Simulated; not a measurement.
# GaHS2 (triplet): relaxing a cheap start

Aim: relax a generated start of GaHS2 (triplet) and see which bonds hold.

Program: an electronic-structure code, Gaussian basis. Level of theory: UKS PBE0/def2-TZVP. These are calculated values, not measurements.

## 1. Starting geometry

4 atoms, charge 0, spin multiplicity 3.

Atoms are counted from 1 here; the program's logs count them from 0.

Bond lengths: S1–Ga2 2.205 Å, Ga2–S3 2.205 Å, Ga2–H4 1.572 Å. Angles: S1–Ga2–S3 98.4°, S1–Ga2–H4 130.8°, S3–Ga2–H4 130.8°.

The start was built by rule and, where that kept it together, relaxed with GFN2-xTB. Sticks and bond lists go by distance. No spin-orbit coupling is included. 

## 2. The run

in.yaml reads:

```yaml
crystal:
  periodic: [false, false, false]
  atoms:
    - {symbol: S, position_ang: [-1.671610, -0.762475, -0.007047]}
    - {symbol: Ga, position_ang: [0.002116, 0.673674, 0.005735]}
    - {symbol: S, position_ang: [1.666787, -0.772970, -0.006025]}
    - {symbol: H, position_ang: [0.007054, 2.245638, 0.019117]}
basis:
  gaussian: {orbitals: def2-TZVP}
magnetization: {spin_polarized: true, initial_magnetization: 2}
hamiltonian: {xc: pbe0}
relax: {f_tol: 0.004, max_steps: 80}
```

Started as:

```bash
$ dft run in.yaml --threads 1 --pin off --events-out ev --progress --plain --max-ram 2176MiB
```

Log (excerpt; [...] marks lines left out):

```text
Functional definition: PBE0
  name "PBE0"
  cite "Adamo & Barone, J. Chem. Phys. 110, 6158 (1999) doi:10.1063/1.478522"
  cite "Perdew, Burke & Ernzerhof, Phys. Rev. Lett. 77, 3865 (1996) doi:10.1103/PhysRevLett.77.3865"
  parent pbe
[...]
999 factors; their error is unknown
[...]
mean field -74050.65098243 eV, -2721.3112302704 hartree, gradient 5.4e-6 eV, S^2 2.013927; 9 other end points of the search recorded, 0 dependent functions left out
[...]
reference -74050.65100696 eV, -2721.3112311719 hartree; 33, 31 occupied and 95, 97 virtual orbitals, 999 factors
relax step   1: F+E_penalty+E_count = -74050.65098243 eV  Δ(F+E_penalty+E_count) = +0.000e0 eV  max|allowed force component| = 3.735e-1 eV/Å  Δτ_max = 0.0000 Å  (265 SCF iters, accepted)
[...]
relax step   6: F+E_penalty+E_count = -74050.79220192 eV  Δ(F+E_penalty+E_count) = -4.140e-3 eV  max|allowed force component| = 1.478e-2 eV/Å  Δτ_max = 0.0368 Å  (54 SCF iters, accepted)
[...]
relax step   7: F+E_penalty+E_count = -74050.79232946 eV  Δ(F+E_penalty+E_count) = -1.275e-4 eV  max|allowed force component| = 7.933e-4 eV/Å  Δτ_max = 0.0076 Å  (55 SCF iters, accepted)
999 factors; their error is unknown
[...]
mean field -74050.79232946 eV, -2721.3164246778 hartree, gradient 3.9e-6 eV, S^2 2.011319; 6 other end points of the search recorded, 0 dependent functions left out
[...]
reference -74050.79235442 eV, -2721.3164255952 hartree; 33, 31 occupied and 95, 97 virtual orbitals, 999 factors
Total energy: -74050.79235442 eV, -2721.3164255952 hartree
Atom 0 at    -1.877948    -0.593538    -0.005678 Å, force    -0.000560     0.000183     0.000001 eV/Å
Atom 1 at     0.001611     0.513029     0.004367 Å, force    -0.000002    -0.000793    -0.000007 eV/Å
Atom 2 at     1.874182    -0.605333    -0.004529 Å, force     0.000561     0.000180     0.000002 eV/Å
Atom 3 at     0.006501     2.069709     0.017619 Å, force     0.000001     0.000430     0.000004 eV/Å
Dipole moment:     0.000645     0.205476     0.001749 e Å
```

Wall time 3.6 min (1 thread of Arm Neoverse V2, shared host); peak memory 0.6 GiB.

Step by step: (the energy doesn't fall at every step)

```
step  energy from step 1 (eV)  largest force component (eV/Å)
   1                   0.0000                          0.3735
   2                  -0.0771                          0.4823
   3                  -0.1300                          0.4150
   4                  -0.1269                          0.5831
   5                  -0.1371                          0.0860
   6                  -0.1412                          0.0148
   7                  -0.1413                          0.0008
```

Bonds that changed most:

```
  bond  before (Å)  after (Å)  change (Å)
Ga2–S3       2.205      2.181      -0.024
S1–Ga2       2.205      2.181      -0.024
Ga2–H4       1.572      1.557      -0.015
```

Mulliken charges at the end point, from the report:

```
atom  value (e)
  S1      -0.19
 Ga2       0.41
  S3      -0.19
  H4      -0.03
```

At the end: Bond lengths: S1–Ga2 2.181 Å, Ga2–S3 2.181 Å, Ga2–H4 1.557 Å. Angles: S1–Ga2–S3 118.7°, S1–Ga2–H4 120.7°, S3–Ga2–H4 120.7°.

## 3. Summary of results

```
                  quantity           value
                     steps               7
             energy gained        0.141 eV
shift from the start (rms)         0.223 Å
              total energy  -74050.7924 eV
             dipole moment          0.99 D
                      ⟨S²⟩           2.011
```

In words: The bonds of the start are those of the end. Ga2–S3 went from 2.205 to 2.181 Å. No vibrations were run, so this is a stationary point, not a proven minimum, and this spin need not be the ground state's.
